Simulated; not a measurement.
# Ca2MgWO6: field gradients under deformation

Computed with an electronic-structure code (DFT, PBE, plane-wave PAW, default files, scalar-relativistic, unless a step's input says otherwise).

### 1 Starting point

The structure is monoclinic, space group P2_1/c (No. 14). Conventional cell: a = 5.420 Å, b = 5.548 Å, c = 9.421 Å, α = 90.00°, β = 125.03°, γ = 90.00°. Around Mg (site symmetry -1) lie 6 O at 2.07 to 2.09 Å. W (site symmetry -1) has 6 O at 1.93 Å as nearest neighbours. O (site symmetry 1) has 1 W at 1.93 Å and 1 Mg at 2.07 Å and 2 Ca at 2.35 to 2.60 Å as nearest neighbours. O (site symmetry 1) has 1 W at 1.93 Å and 1 Mg at 2.09 Å and 2 Ca at 2.35 to 2.57 Å as nearest neighbours. O (site symmetry 1) has 1 W at 1.93 Å and 1 Mg at 2.07 Å and 2 Ca at 2.32 to 2.41 Å as nearest neighbours.

As a file:

```
Ca Mg W O
1.0
     5.41990    0.00000    0.00000
     0.00000    5.54790    0.00000
    -5.40751    0.00000    7.71469
Ca Mg W O
4 2 2 12
Direct
  0.76400 0.94962 0.75230
  0.23600 0.44962 0.74770
  0.23600 0.05038 0.24770
  0.76400 0.55038 0.25230
  0.00000 0.50000 0.00000
  0.00000 0.00000 0.50000
  0.50000 0.00000 0.00000
  0.50000 0.50000 0.50000
  0.16821 0.19583 0.95500
  0.83179 0.69583 0.54500
  0.83179 0.80417 0.04500
  0.16821 0.30417 0.45500
  0.25747 0.71489 0.94942
  0.74253 0.21489 0.55058
  0.74253 0.28511 0.05058
  0.25747 0.78511 0.44942
  0.64928 0.97170 0.24074
  0.35072 0.47170 0.25926
  0.35072 0.02830 0.75926
  0.64928 0.52830 0.74074
```

The earlier run gave: gap on the mesh 3.43 eV, largest force 0.007 eV/Å, pressure 3.5 GPa.

The printed gradients, by site:

| site | atoms | first shell | V_zz (10²¹ V/m²) | η | C_Q (MHz) |
| --- | --- | --- | --- | --- | --- |
| Ca | 1, 2, 3, 4 | 8 O at 2.32–2.74 Å | -2.15 | 0.17 | 2.13 (⁴³Ca) |
| Mg | 5, 6 | 6 O at 2.07–2.09 Å | -0.23 | 0.81 | -1.10 (²⁵Mg) |
| W | 7, 8 | 6 O at 1.93 Å | -3.10 | 0.68 | – |
| O9 | 9, 10, 11, 12 | 1 W at 1.93 Å, 1 Mg at 2.07 Å, 1 Ca at 2.35 Å; also 2 Ca at 2.60–2.69 Å | -1.29 | 0.37 | 0.800 (¹⁷O) |
| O13 | 13, 14, 15, 16 | 1 W at 1.93 Å, 1 Mg at 2.09 Å, 1 Ca at 2.35 Å; also 2 Ca at 2.57–2.74 Å | -1.46 | 0.46 | 0.906 (¹⁷O) |
| O17 | 17, 18, 19, 20 | 1 W at 1.93 Å, 1 Mg at 2.07 Å, 2 Ca at 2.32–2.41 Å; also 2 Ca at 3.17–3.26 Å | 1.08 | 0.72 | -0.666 (¹⁷O) |

C_Q = eQV_zz/h, which is 24.18 MHz for Q = 1 b and V_zz = 10²¹ V/m²; η = (V_xx − V_yy)/V_zz. Nuclear quadrupole moments: year-2017 set (Pyykkö). A dash under C_Q marks elements without a common quadrupolar isotope.

### 2 Atom 1 (Ca) moved by 0.15 Å

Input file input.yaml:

```yaml
crystal:
  lattice:
    - [5.4199, 0.0, 0.0]
    - [0.0, 5.5479, 0.0]
    - [-5.4075124891, 0.0, 7.7146900547]
  atoms:
    - { symbol: Ca, position: [0.7519602133, 0.9264626747, 0.7542669487] }
    - { symbol: Ca, position: [0.2360016022, 0.4496245918, 0.7477033184] }
    - { symbol: Ca, position: [0.2360016022, 0.0503754082, 0.2477033184] }
    - { symbol: Ca, position: [0.7639983978, 0.5503754082, 0.2522966816] }
    - { symbol: Mg, position: [0.0, 0.5, 0.0] }
    - { symbol: Mg, position: [0.0, 0.0, 0.5] }
    - { symbol: W, position: [0.5, 0.0, 0.0] }
    - { symbol: W, position: [0.5, 0.5, 0.5] }
    - { symbol: O, position: [0.1682127989, 0.1958315648, 0.9549993672] }
    - { symbol: O, position: [0.8317872011, 0.6958315648, 0.5450006328] }
    - { symbol: O, position: [0.8317872011, 0.8041684352, 0.0450006328] }
    - { symbol: O, position: [0.1682127989, 0.3041684352, 0.4549993672] }
    - { symbol: O, position: [0.2574746116, 0.7148905505, 0.9494155608] }
    - { symbol: O, position: [0.7425253884, 0.2148905505, 0.5505844392] }
    - { symbol: O, position: [0.7425253884, 0.2851094495, 0.0505844392] }
    - { symbol: O, position: [0.2574746116, 0.7851094495, 0.4494155608] }
    - { symbol: O, position: [0.649276438, 0.9716993613, 0.2407353974] }
    - { symbol: O, position: [0.350723562, 0.4716993613, 0.2592646026] }
    - { symbol: O, position: [0.350723562, 0.0283006387, 0.7592646026] }
    - { symbol: O, position: [0.649276438, 0.5283006387, 0.7407353974] }
kpoints:
  mp_grid: { grid: [5, 4, 3] }
scf:
  occupations: { method: fermi_dirac, width: 0.02 }
hamiltonian:
  xc: pbe
  pseudopotentials: { kind: paw }
output:
  forces: true
  stress: true
  populations: true
  efg:
    quadrupole_moments_barn: { Ca: -0.0408, Mg: 0.1994, O: -0.02558 }
    contact_densities: true
```

On the command line:

```bash
$ dft run input.yaml --threads 1 --pin off --max-ram 3072MiB --backend cpu --events-out ev --progress --plain --runs-dir out
```

**Question.** How long does this run take on 1 thread of AMD EPYC 7R43 (Zen 3), shared host, and how much memory does it need?

About 2.1 min, with a peak of 0.87 GiB.
